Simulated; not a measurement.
# C₄H₈Si: single points with varied inputs, part 2 of 2

Gaussian basis; the settings change from run to run. The steps go on from the part before.

## 8. wB97X-V/6-31++G**

Input file in.yaml:

```yaml
crystal:
  periodic: [false, false, false]
  atoms:
    - {symbol: C, position_ang: [-1.683017, 1.916073, 0.008250]}
    - {symbol: C, position_ang: [-0.733121, 1.189051, -0.111306]}
    - {symbol: C, position_ang: [0.378185, 0.269447, -0.238668]}
    - {symbol: C, position_ang: [1.147352, 0.089447, 1.074985]}
    - {symbol: Si, position_ang: [-0.289544, -1.384443, -0.887849]}
    - {symbol: H, position_ang: [-2.517654, 2.568176, 0.109070]}
    - {symbol: H, position_ang: [1.061009, 0.650584, -1.008655]}
    - {symbol: H, position_ang: [1.541148, 1.044919, 1.427720]}
    - {symbol: H, position_ang: [1.984614, -0.598970, 0.940376]}
    - {symbol: H, position_ang: [0.496578, -0.311665, 1.854616]}
    - {symbol: H, position_ang: [-1.228338, -1.958235, 0.109813]}
    - {symbol: H, position_ang: [-0.987123, -1.186015, -2.182858]}
    - {symbol: H, position_ang: [0.850310, -2.322969, -1.080794]}
basis:
  gaussian: {orbitals: "6-31++G**"}
hamiltonian: {xc: {name: wB97X-V}}
output: {forces: true}
```

Launch:

```sh
dft run in.yaml --threads 4 --pin off --events-out ev --progress --plain --max-ram 10444MiB
```

Standard output, cut to the lines that bear on the results:

```text
Functional definition: wB97X-V
  name "wB97X-V"
  cite "Mardirossian & Head-Gordon, Phys. Chem. Chem. Phys. 16, 9904 (2014) doi:10.1039/C3CP54374A"
  cite "Becke, J. Chem. Phys. 107, 8554 (1997) doi:10.1063/1.475007"
  cite "Vydrov & Van Voorhis, J. Chem. Phys. 133, 244103 (2010) doi:10.1063/1.3521275"
[...]
      + integral(e_c_pw_opposite_spin*poly(b97_u_opposite, cos0, cos1)) + vv10(b, c)
1320 factors; integrals over basis functions are off by at most 1.0e-3 eV
387 factors; integrals over basis functions are off by at most 2.3e-5 eV
[...]
mean field -12151.49287461 eV, -446.5591265642 hartree, gradient 2.7e-5 eV, S^2 0.000000; 0 other end points of the search recorded, 0 dependent functions left out
[...]
reference -12151.49287002 eV, -446.5591263957 hartree; 23, 23 occupied and 124, 124 virtual orbitals, 1320 factors
Total energy: -12151.49287002 eV, -446.5591263957 hartree
[...]
Atom 3 at     1.147352     0.089447     1.074985 Å, force     0.069402     0.009597     0.122900 eV/Å
Atom 4 at    -0.289544    -1.384443    -0.887849 Å, force    -0.039128    -0.159981    -0.053344 eV/Å
Atom 5 at    -2.517654     2.568176     0.109070 Å, force    -0.157311     0.124231     0.019822 eV/Å
Atom 6 at     1.061009     0.650584    -1.008655 Å, force     0.078684     0.067570    -0.060384 eV/Å
Atom 7 at     1.541148     1.044919     1.427720 Å, force     0.058263     0.118386     0.054176 eV/Å
Atom 8 at     1.984614    -0.598970     0.940376 Å, force     0.116981    -0.085004    -0.012820 eV/Å
Atom 9 at     0.496578    -0.311665     1.854616 Å, force    -0.087432    -0.056284     0.115723 eV/Å
Atom 10 at    -1.228338    -1.958235     0.109813 Å, force    -0.013048    -0.006176     0.012802 eV/Å
Atom 11 at    -0.987123    -1.186015    -2.182858 Å, force    -0.009484     0.005131    -0.013325 eV/Å
Atom 12 at     0.850310    -2.322969    -1.080794 Å, force     0.010052    -0.008369    -0.000634 eV/Å
Dipole moment:     0.142804    -0.019332     0.025850 e Å
```

Run time: 9 s. Hardware: 4 threads of Arm Neoverse V1, shared host; peak memory 0.48 GiB.

Largest force 0.680 eV/Å, dipole 0.70 D.

## 9. PBE0-DH/6-31G

Options: multiplicity 3, coordinates scaled by 1.12, finite nuclei.

Input file in.yaml:

```yaml
crystal:
  periodic: [false, false, false]
  atoms:
    - {symbol: C, position_ang: [-1.884979, 2.146001, 0.009240]}
    - {symbol: C, position_ang: [-0.821095, 1.331737, -0.124662]}
    - {symbol: C, position_ang: [0.423567, 0.301781, -0.267308]}
    - {symbol: C, position_ang: [1.285034, 0.100181, 1.203983]}
    - {symbol: Si, position_ang: [-0.324290, -1.550576, -0.994391]}
    - {symbol: H, position_ang: [-2.819773, 2.876357, 0.122158]}
    - {symbol: H, position_ang: [1.188330, 0.728654, -1.129694]}
    - {symbol: H, position_ang: [1.726086, 1.170309, 1.599046]}
    - {symbol: H, position_ang: [2.222768, -0.670847, 1.053221]}
    - {symbol: H, position_ang: [0.556167, -0.349064, 2.077170]}
    - {symbol: H, position_ang: [-1.375738, -2.193223, 0.122991]}
    - {symbol: H, position_ang: [-1.105577, -1.328337, -2.444801]}
    - {symbol: H, position_ang: [0.952348, -2.601725, -1.210489]}
basis:
  gaussian: {orbitals: 6-31G, nuclear_model: gaussian}
magnetization: {spin_polarized: true, initial_magnetization: 2}
hamiltonian: {xc: {name: PBE0-DH}}
output: {forces: true}
```

Same command.

Standard output, cut to the lines that bear on the results:

```text
Functional definition: PBE0-DH
  name "PBE0-DH"
  cite "Brémond & Adamo, J. Chem. Phys. 135, 024106 (2011) doi:10.1063/1.3604569"
  cite "Perdew, Burke & Ernzerhof, Phys. Rev. Lett. 77, 3865 (1996) doi:10.1103/PhysRevLett.77.3865"
[...]
904 factors; integrals over basis functions are off by at most 2.1e-4 eV
[...]
mean field -12131.24424776 eV, -445.8150032524 hartree, gradient 3.2e-8 eV, S^2 2.016244; 2 other end points of the search recorded, 0 dependent functions left out
9 core orbitals not correlated: weight in the atoms' cores, before any rotation towards them, 1.000 or more for the frozen orbitals, at most 0.000 for the correlated occupied ones
reference -12131.24426568 eV, -445.8150039110 hartree; 15, 13 occupied and 41, 43 virtual orbitals, 904 factors
second order -14.23150028 eV of doubles, -0.00000000 eV of singles
[...]
Atom 3 at     1.285034     0.100181     1.203983 Å, force     0.022745    -0.040995     0.367543 eV/Å
Atom 4 at    -0.324290    -1.550576    -0.994391 Å, force     0.160375    -0.141046     0.165471 eV/Å
Atom 5 at    -2.819773     2.876357     0.122158 Å, force     2.942459    -2.351149    -0.399476 eV/Å
Atom 6 at     1.188330     0.728654    -1.129694 Å, force    -2.088701    -1.030212     2.321423 eV/Å
Atom 7 at     1.726086     1.170309     1.599046 Å, force    -1.247932    -2.793713    -1.202703 eV/Å
Atom 8 at     2.222768    -0.670847     1.053221 Å, force    -2.535110     2.009005     0.234344 eV/Å
Atom 9 at     0.556167    -0.349064     2.077170 Å, force     1.852468     1.196953    -2.444375 eV/Å
Atom 10 at    -1.375738    -2.193223     0.122991 Å, force     1.285359     0.799434    -1.415080 eV/Å
Atom 11 at    -1.105577    -1.328337    -2.444801 Å, force     0.971694    -0.255980     1.824991 eV/Å
Atom 12 at     0.952348    -2.601725    -1.210489 Å, force    -1.563770     1.154748     0.211141 eV/Å
Dipole moment:     0.068871     0.106192     0.065564 e Å
```

Wall time 9.5 s (4 threads of Arm Neoverse V1, shared host).

Largest force 4.575 eV/Å, dipole 0.68 D, ⟨S²⟩ 2.016.

## 10. wB97/def2-TZVPP

Set apart from the defaults: charge +1, multiplicity 2, high accuracy.

Input file in.yaml:

```yaml
crystal:
  periodic: [false, false, false]
  atoms:
    - {symbol: C, position_ang: [-1.683017, 1.916073, 0.008250]}
    - {symbol: C, position_ang: [-0.733121, 1.189051, -0.111306]}
    - {symbol: C, position_ang: [0.378185, 0.269447, -0.238668]}
    - {symbol: C, position_ang: [1.147352, 0.089447, 1.074985]}
    - {symbol: Si, position_ang: [-0.289544, -1.384443, -0.887849]}
    - {symbol: H, position_ang: [-2.517654, 2.568176, 0.109070]}
    - {symbol: H, position_ang: [1.061009, 0.650584, -1.008655]}
    - {symbol: H, position_ang: [1.541148, 1.044919, 1.427720]}
    - {symbol: H, position_ang: [1.984614, -0.598970, 0.940376]}
    - {symbol: H, position_ang: [0.496578, -0.311665, 1.854616]}
    - {symbol: H, position_ang: [-1.228338, -1.958235, 0.109813]}
    - {symbol: H, position_ang: [-0.987123, -1.186015, -2.182858]}
    - {symbol: H, position_ang: [0.850310, -2.322969, -1.080794]}
basis:
  gaussian: {orbitals: def2-TZVPP}
total_charge: 1
magnetization: {spin_polarized: true, initial_magnetization: 1}
hamiltonian: {xc: {name: wB97}}
accuracy: high
output: {forces: true}
```

Launched as before.

Standard output, cut to the lines that bear on the results:

```text
Functional definition: wB97
  name "wB97"
  cite "Chai & Head-Gordon, J. Chem. Phys. 128, 084106 (2008) doi:10.1063/1.2834918"
  cite "Becke, J. Chem. Phys. 107, 8554 (1997) doi:10.1063/1.475007"
[...]
  # The coefficients of nought are those of the uniform gas.
[...]
      + integral(e_c_pw_opposite_spin*poly(b97_u_opposite, 1, cos1, cos2, cos3, cos4))
4859 factors; integrals over basis functions are off by at most 2.1e-8 eV
872 factors; integrals over basis functions are off by at most 2.4e-9 eV
[...]
mean field -12145.24946558 eV, -446.3296855142 hartree, gradient 7.4e-8 eV, S^2 0.763032; 2 other end points of the search recorded, 0 dependent functions left out
[...]
reference -12145.24946433 eV, -446.3296854683 hartree; 23, 22 occupied and 255, 256 virtual orbitals, 4859 factors
Total energy: -12145.24946433 eV, -446.3296854683 hartree
[...]
Atom 3 at     1.147352     0.089447     1.074985 Å, force    -0.097115    -0.564134     0.413141 eV/Å
Atom 4 at    -0.289544    -1.384443    -0.887849 Å, force    -0.933736    -2.173868    -0.919055 eV/Å
Atom 5 at    -2.517654     2.568176     0.109070 Å, force    -0.312391     0.260645     0.044859 eV/Å
Atom 6 at     1.061009     0.650584    -1.008655 Å, force    -0.258424    -0.268527    -0.501283 eV/Å
Atom 7 at     1.541148     1.044919     1.427720 Å, force    -0.035084     0.018483    -0.145995 eV/Å
Atom 8 at     1.984614    -0.598970     0.940376 Å, force    -0.078590     0.038676    -0.063755 eV/Å
Atom 9 at     0.496578    -0.311665     1.854616 Å, force     0.046512    -0.008890     0.052961 eV/Å
Atom 10 at    -1.228338    -1.958235     0.109813 Å, force     0.164662     0.355315     0.035966 eV/Å
Atom 11 at    -0.987123    -1.186015    -2.182858 Å, force     0.133183     0.271060     0.217359 eV/Å
Atom 12 at     0.850310    -2.322969    -1.080794 Å, force     0.076988     0.516931     0.186350 eV/Å
Dipole moment:    -0.284047     0.651641     0.066425 e Å
```

It took 2 min on 4 threads of Arm Neoverse V1, shared host; peak memory 3.2 GiB.

Largest force 5.235 eV/Å, ⟨S²⟩ 0.763.

## 11. The runs in one table

| level | charge | multiplicity | geometry | functions | energy (eV) | time |
| --- | --- | --- | --- | --- | --- | --- |
| PBEsol/cc-pVTZ-DK | 0 | 1 | relaxed | 266 | -12130.306 | 2.2 s |
| wB97X/6-31G* | 0 | 3 | scaled | 95 | -12145.077 | 5.5 s |
| HF/def2-TZVP | 0 | 1 | relaxed | 209 | -12127.052 | 1.1 s |
| B2PLYP/def2-TZVPP | 1 | 2 | shaken | 278 | -12142.827 | 71 s |
| PBE0/def2-mTZVP | 0 | 1 | relaxed | 122 | -12146.744 | 1.9 s |
| B2PLYP/def2-TZVP | 0 | 1 | scaled | 209 | -12144.660 | 8.5 s |
| wB97X-V/6-31++G** | 0 | 1 | relaxed | 147 | -12151.493 | 9 s |
| PBE0-DH/6-31G | 0 | 3 | scaled | 65 | -12133.023 | 9.5 s |
| wB97/def2-TZVPP | 1 | 2 | relaxed | 278 | -12145.249 | 2 min |

## 12. Outcome

What follows sums up all 2 parts.

| quantity | value |
| --- | --- |
| runs | 9 |
| quickest | HF/def2-TZVP, 1.1 s |
| slowest | wB97/def2-TZVPP, 2 min |
| spread of total energies, same state and geometry | 24.4 eV |
| dipole, same state and geometry | 0.70 to 0.78 D |

**Reading.** wB97/def2-TZVPP took 114 times as long as HF/def2-TZVP. The jobs differ in tasks and options as well as level. Total energies at one charge and spin differ by 24 eV between levels, so only differences within one level mean anything. Some of these runs are scalar-relativistic and others not, which shifts the totals of all-electron atoms past neon by several eV an atom and more; core potentials, where a basis has them, take the core out of the total altogether. At the PBE0-D4/def2-TZVP geometry and in the same state, the sound runs without point charges leave forces up to 1.09 eV/Å (PBEsol/cc-pVTZ-DK), against 5.7 eV/Å where the atoms were moved. At that geometry and state the dipole changes by 10 % between the lowest and highest value.
